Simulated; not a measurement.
# In2Se3: convergence and cost, part 2 of 2

Aim, for In2Se3: test the length of the Broyden history, then see how the mixing preconditioner moves the results.

DFT PBEsol, scalar-relativistic, plane waves, PAW. The steps go on from the part before.

### Step 7. The sweep of the length of the Broyden history side by side

Each run starts from the atoms' densities, without the program's better default start. The mixer is switched to Broyden's for this series.

```
length of the Broyden history  converged  SCF cycles  energy above the lowest (meV/atom)  CPU time
                            1        yes          12                                0.00      27 s
                            2        yes          12                                0.00      27 s
                            5        yes          11                                0.00      29 s
                            8        yes          11                                0.00      28 s
```

Times: CPU seconds on a shared machine, a rough guide.

Residual dr2 (eV) at cycles 1, 3, 5 and 9:

| length of the Broyden history | 1 | 3 | 5 | 9 |
| --- | --- | --- | --- | --- |
| 1 | 2.3e+00 | 5.9e-02 | 9.5e-04 | 4.4e-06 |
| 2 | 2.3e+00 | 5.9e-02 | 9.8e-04 | 2.9e-06 |
| 5 | 2.3e+00 | 5.9e-02 | 4.9e-04 | 2.9e-07 |
| 8 | 2.3e+00 | 5.9e-02 | 4.9e-04 | 3.2e-07 |

### Step 8. Mixing preconditioner: kerker

Contents of input.yaml:

```yaml
crystal:
  lattice:
    - [3.9754087609, 0.0, 0.0]
    - [1.986098734, 3.4440312671, 0.0]
    - [0.0164400351, 0.028333768, 9.864078364]
  atoms:
    - { symbol: In, position: [0.33315194, 0.33416877, 0.8103707] }
    - { symbol: In, position: [0.66684806, 0.66583123, 0.1896293] }
    - { symbol: Se, position: [0.0, 0.0, 0.0] }
    - { symbol: Se, position: [0.3334388, 0.33118431, 0.32365472] }
    - { symbol: Se, position: [0.6665612, 0.66881569, 0.67634528] }
basis:
  ecutwfc: 420
kpoints:
  mp_grid: { grid: [10, 10, 4] }
hamiltonian:
  xc: pbesol
scf:
  occupations: { method: gaussian, width: 0.01 }
  mixing: { preconditioner: kerker }
  max_iter: 120
  lower_state_search: "off"
  initial_density: { chi_scale: 0, normalization: atom }
output:
  forces: true
  stress: true
  eigenvalues: true
```

Launch:

```sh
> dft run input.yaml --threads 1 --pin off --max-ram 2560MiB --backend cpu --events-out ev --progress --plain --runs-dir out
```

Output, shortened:

```text
Warning: RAYON_NUM_THREADS=1 ignored (pool sized by the plan → 1); use --threads N
[...]
Pseudopotentials: kind: paw
Pseudopotential: In, paw, valence charge 13, recommended cutoff 420 eV (normal), In.paw
Pseudopotential: Se, paw, valence charge 16, recommended cutoff 420 eV (normal), Se.paw
Functional definition: PBEsol
[...]
Crystal: 5 atoms, lattice volume = 135.053 Å³
Basis set: ecut = 420 eV, 2667 PW (Γ), exchange–correlation on 54×54×144 points (8 copies of the dense FFT grid, shifted against one another)
Bands: 45, of which v1, the nominal top of the filled ones, is band 37 counted from 1 (36 counted from 0)
Symmetry: 2 space group operations
Space group: P-1 (ITA 2), of the structure as read, at distance tolerance 5.1e-5 Å
k-points: 204 of 400
[...]
SCF iter   1: F=—  HF=-27326.502614 eV  |F-HF|=—  |Δ(HF+E_count)|=         —  Δρ=3.08e-2  dr2=2.28e0  ethr=3.10e-3  ⟨swp⟩=6.2  Hψ=33253  notcnv=0
[...]
SCF iter  12: F=-27325.794218 eV  HF=-27325.794218 eV  |F-HF|=1.00e-8  |Δ(HF+E_count)|=   5.04e-8  Δρ=3.01e-6  dr2=2.43e-8  ethr=1.35e-10  ⟨swp⟩=8.8  Hψ=38108  notcnv=0
[...]
SCF converged after 12 iterations
Free energy (F): -27325.794218 eV
[...]
E sigma→0 (E₀):  -27325.794218 eV
Fermi energy:    7.053028 eV
[...]
--- Forces (eV/Å), atoms counted from 1 ---
  atom   1  In     0.00262481     0.00328919     0.11881815
  atom   2  In    -0.00262481    -0.00328919    -0.11881815
  atom   3  Se     0.00000000     0.00000000     0.00000000
  atom   4  Se     0.00116684     0.00145679     0.00097147
  atom   5  Se    -0.00116684    -0.00145679    -0.00097147
[...]
--- Stress (GPa, compression-positive) ---
       -1.105365       0.005825      -0.003826
        0.005825      -1.105655      -0.006078
       -0.003826      -0.006078      -0.818269
  P = ⅓ Tr σ = -1.0098 GPa (-10.098 kbar)
--- Band table (eV; the first three rows and the last of 204) ---
[...]
```

Run time: 29 s. Hardware: 1 thread of AMD EPYC 9R45 (Zen 5), shared host; peak memory 1 GiB.

Result: -5465.1588 eV/atom at zero smearing, pressure -1.01 GPa, largest force 0.119 eV/Å and a gap of 0.19 eV on the mesh.

### Step 9. Mixing preconditioner: kerker-dos

input.yaml, as its differences from that of step 8:

```diff
@@ -19,3 +19,3 @@
   occupations: { method: gaussian, width: 0.01 }
-  mixing: { preconditioner: kerker }
+  mixing: { preconditioner: kerker_dos }
   max_iter: 120
```

Launch:

```sh
> dft run input.yaml --threads 1 --pin off --max-ram 2560MiB --backend cpu --events-out ev --progress --plain --runs-dir out
```

Output, shortened:

```text
Warning: RAYON_NUM_THREADS=1 ignored (pool sized by the plan → 1); use --threads N
[...]
Pseudopotentials: kind: paw
Pseudopotential: In, paw, valence charge 13, recommended cutoff 420 eV (normal), In.paw
Pseudopotential: Se, paw, valence charge 16, recommended cutoff 420 eV (normal), Se.paw
Functional definition: PBEsol
[...]
Crystal: 5 atoms, lattice volume = 135.053 Å³
Basis set: ecut = 420 eV, 2667 PW (Γ), exchange–correlation on 54×54×144 points (8 copies of the dense FFT grid, shifted against one another)
Bands: 45, of which v1, the nominal top of the filled ones, is band 37 counted from 1 (36 counted from 0)
Symmetry: 2 space group operations
Space group: P-1 (ITA 2), of the structure as read, at distance tolerance 5.1e-5 Å
k-points: 204 of 400
[...]
SCF iter   1: F=—  HF=-27326.502614 eV  |F-HF|=—  |Δ(HF+E_count)|=         —  Δρ=3.08e-2  dr2=2.28e0  ethr=3.10e-3  ⟨swp⟩=6.2  Hψ=33253  notcnv=0
[...]
SCF iter   9: F=-27325.794217 eV  HF=-27325.794217 eV  |F-HF|=1.29e-8  |Δ(HF+E_count)|=   3.26e-7  Δρ=4.66e-6  dr2=7.00e-8  ethr=1.35e-10  ⟨swp⟩=9.4  Hψ=39025  notcnv=0
[...]
SCF converged after 9 iterations
Free energy (F): -27325.794217 eV
[...]
E sigma→0 (E₀):  -27325.794217 eV
Fermi energy:    7.052957 eV
[...]
--- Forces (eV/Å), atoms counted from 1 ---
  atom   1  In     0.00262485     0.00328920     0.11885065
  atom   2  In    -0.00262485    -0.00328920    -0.11885065
  atom   3  Se     0.00000000     0.00000000     0.00000000
  atom   4  Se     0.00116684     0.00145677     0.00092991
  atom   5  Se    -0.00116684    -0.00145677    -0.00092991
[...]
--- Stress (GPa, compression-positive) ---
       -1.105365       0.005825      -0.003826
        0.005825      -1.105655      -0.006078
       -0.003826      -0.006078      -0.818104
  P = ⅓ Tr σ = -1.0097 GPa (-10.097 kbar)
--- Band table (eV; the first three rows and the last of 204) ---
[...]
```

It took 22 s on 1 thread of AMD EPYC 9R45 (Zen 5), shared host; peak memory 0.99 GiB.

Result: -5465.1588 eV/atom at zero smearing, pressure -1.01 GPa, largest force 0.119 eV/Å and a gap of 0.19 eV on the mesh.

### Step 10. Mixing preconditioner set to local-kerker

input.yaml, as its differences from that of step 9:

```diff
@@ -19,3 +19,3 @@
   occupations: { method: gaussian, width: 0.01 }
-  mixing: { preconditioner: kerker_dos }
+  mixing: { preconditioner: local_kerker }
   max_iter: 120
```

Launch:

```sh
> dft run input.yaml --threads 1 --pin off --max-ram 2560MiB --backend cpu --events-out ev --progress --plain --runs-dir out
```

Output, shortened:

```text
Warning: RAYON_NUM_THREADS=1 ignored (pool sized by the plan → 1); use --threads N
[...]
Pseudopotentials: kind: paw
Pseudopotential: In, paw, valence charge 13, recommended cutoff 420 eV (normal), In.paw
Pseudopotential: Se, paw, valence charge 16, recommended cutoff 420 eV (normal), Se.paw
Functional definition: PBEsol
[...]
Crystal: 5 atoms, lattice volume = 135.053 Å³
Basis set: ecut = 420 eV, 2667 PW (Γ), exchange–correlation on 54×54×144 points (8 copies of the dense FFT grid, shifted against one another)
Bands: 45, of which v1, the nominal top of the filled ones, is band 37 counted from 1 (36 counted from 0)
Symmetry: 2 space group operations
Space group: P-1 (ITA 2), of the structure as read, at distance tolerance 5.1e-5 Å
k-points: 204 of 400
[...]
SCF iter   1: F=—  HF=-27326.502614 eV  |F-HF|=—  |Δ(HF+E_count)|=         —  Δρ=3.08e-2  dr2=2.28e0  ethr=3.10e-3  ⟨swp⟩=6.2  Hψ=33253  notcnv=0
[...]
SCF iter   8: F=-27325.794218 eV  HF=-27325.794218 eV  |F-HF|=3.81e-8  |Δ(HF+E_count)|=   3.20e-7  Δρ=5.14e-6  dr2=5.04e-8  ethr=1.35e-10  ⟨swp⟩=7.7  Hψ=45535  notcnv=0
[...]
SCF converged after 8 iterations
Free energy (F): -27325.794218 eV
[...]
E sigma→0 (E₀):  -27325.794218 eV
Fermi energy:    7.053097 eV
[...]
--- Forces (eV/Å), atoms counted from 1 ---
  atom   1  In     0.00262482     0.00328918     0.11890581
  atom   2  In    -0.00262482    -0.00328918    -0.11890581
  atom   3  Se     0.00000000     0.00000000     0.00000000
  atom   4  Se     0.00116686     0.00145686     0.00106418
  atom   5  Se    -0.00116686    -0.00145686    -0.00106418
[...]
--- Stress (GPa, compression-positive) ---
       -1.105316       0.005825      -0.003826
        0.005825      -1.105605      -0.006079
       -0.003826      -0.006079      -0.818263
  P = ⅓ Tr σ = -1.0097 GPa (-10.097 kbar)
--- Band table (eV; the first three rows and the last of 204) ---
[...]
```

Run time: 22 s. Hardware: 1 thread of AMD EPYC 9R45 (Zen 5), shared host; peak memory 1 GiB.

Read-out: -5465.1588 eV/atom at zero smearing, pressure -1.01 GPa, largest force 0.119 eV/Å and a gap of 0.19 eV on the mesh.

### Step 11. Mixing preconditioner: resta

input.yaml, as its differences from that of step 10:

```diff
@@ -19,3 +19,3 @@
   occupations: { method: gaussian, width: 0.01 }
-  mixing: { preconditioner: local_kerker }
+  mixing: { preconditioner: resta, eps_inf: 10 }
   max_iter: 120
```

Launch:

```sh
> dft run input.yaml --threads 1 --pin off --max-ram 2560MiB --backend cpu --events-out ev --progress --plain --runs-dir out
```

Output, shortened:

```text
Warning: RAYON_NUM_THREADS=1 ignored (pool sized by the plan → 1); use --threads N
[...]
Pseudopotentials: kind: paw
Pseudopotential: In, paw, valence charge 13, recommended cutoff 420 eV (normal), In.paw
Pseudopotential: Se, paw, valence charge 16, recommended cutoff 420 eV (normal), Se.paw
Functional definition: PBEsol
[...]
Crystal: 5 atoms, lattice volume = 135.053 Å³
Basis set: ecut = 420 eV, 2667 PW (Γ), exchange–correlation on 54×54×144 points (8 copies of the dense FFT grid, shifted against one another)
Bands: 45, of which v1, the nominal top of the filled ones, is band 37 counted from 1 (36 counted from 0)
Symmetry: 2 space group operations
Space group: P-1 (ITA 2), of the structure as read, at distance tolerance 5.1e-5 Å
k-points: 204 of 400
[...]
SCF iter   1: F=—  HF=-27326.502614 eV  |F-HF|=—  |Δ(HF+E_count)|=         —  Δρ=3.08e-2  dr2=2.28e0  ethr=3.10e-3  ⟨swp⟩=6.2  Hψ=33253  notcnv=0
[...]
SCF iter  10: F=-27325.794218 eV  HF=-27325.794217 eV  |F-HF|=6.96e-8  |Δ(HF+E_count)|=   9.36e-7  Δρ=4.16e-6  dr2=3.51e-8  ethr=1.35e-10  ⟨swp⟩=9.3  Hψ=41292  notcnv=0
[...]
SCF converged after 10 iterations
Free energy (F): -27325.794218 eV
[...]
E sigma→0 (E₀):  -27325.794218 eV
Fermi energy:    7.053027 eV
[...]
--- Forces (eV/Å), atoms counted from 1 ---
  atom   1  In     0.00262480     0.00328912     0.11890117
  atom   2  In    -0.00262480    -0.00328912    -0.11890117
  atom   3  Se     0.00000000     0.00000000     0.00000000
  atom   4  Se     0.00116690     0.00145687     0.00103147
  atom   5  Se    -0.00116690    -0.00145687    -0.00103147
[...]
--- Stress (GPa, compression-positive) ---
       -1.105461       0.005826      -0.003826
        0.005826      -1.105753      -0.006079
       -0.003826      -0.006079      -0.818163
  P = ⅓ Tr σ = -1.0098 GPa (-10.098 kbar)
--- Band table (eV; the first three rows and the last of 204) ---
[...]
```

Run time: 24 s. Hardware: 1 thread of AMD EPYC 9R45 (Zen 5), shared host; peak memory 1 GiB.

This run gives -5465.1588 eV/atom at zero smearing, pressure -1.01 GPa, largest force 0.119 eV/Å and a gap of 0.19 eV on the mesh.

### Step 12. The sweep of the mixing preconditioner side by side

Each run starts from the atoms' densities, without the program's better default start.

```
mixing preconditioner  converged  SCF cycles  energy above the lowest (meV/atom)  CPU time
               kerker        yes          12                                0.00      29 s
           kerker-dos        yes           9                                0.00      22 s
         local-kerker        yes           8                                0.00      22 s
                resta        yes          10                                0.00      24 s
```

CPU times come from a shared host, so they are rough.

Residual dr2 (eV) at cycles 1, 3, 5 and 9:

| mixing preconditioner | 1 | 3 | 5 | 9 |
| --- | --- | --- | --- | --- |
| kerker | 2.3e+00 | 3.2e-02 | 1.3e-03 | 1.1e-05 |
| kerker-dos | 2.3e+00 | 8.7e-02 | 6.3e-04 | 7.0e-08 |
| local-kerker | 2.3e+00 | 5.7e-02 | 3.4e-04 | done |
| resta | 2.3e+00 | 3.0e-02 | 8.8e-04 | 3.4e-07 |

### Step 13. Summary of results

What follows sums up all 2 parts.

| quantity | value |
| --- | --- |
| fewest cycles, length of the Broyden history | 11 with 5 and 8 |
| fewest cycles, mixing preconditioner | 8 with local-kerker |

Cycles by length of the Broyden history: 11 for 5 and 8, up to 12 for 1 and 2. A difference of one cycle can be an accident of the threshold. All converged runs end on the same energy: here the setting changes the path, not the answer. For the mixing preconditioner, the fewest cycles, 8, come with local-kerker; the most, 12, with kerker.
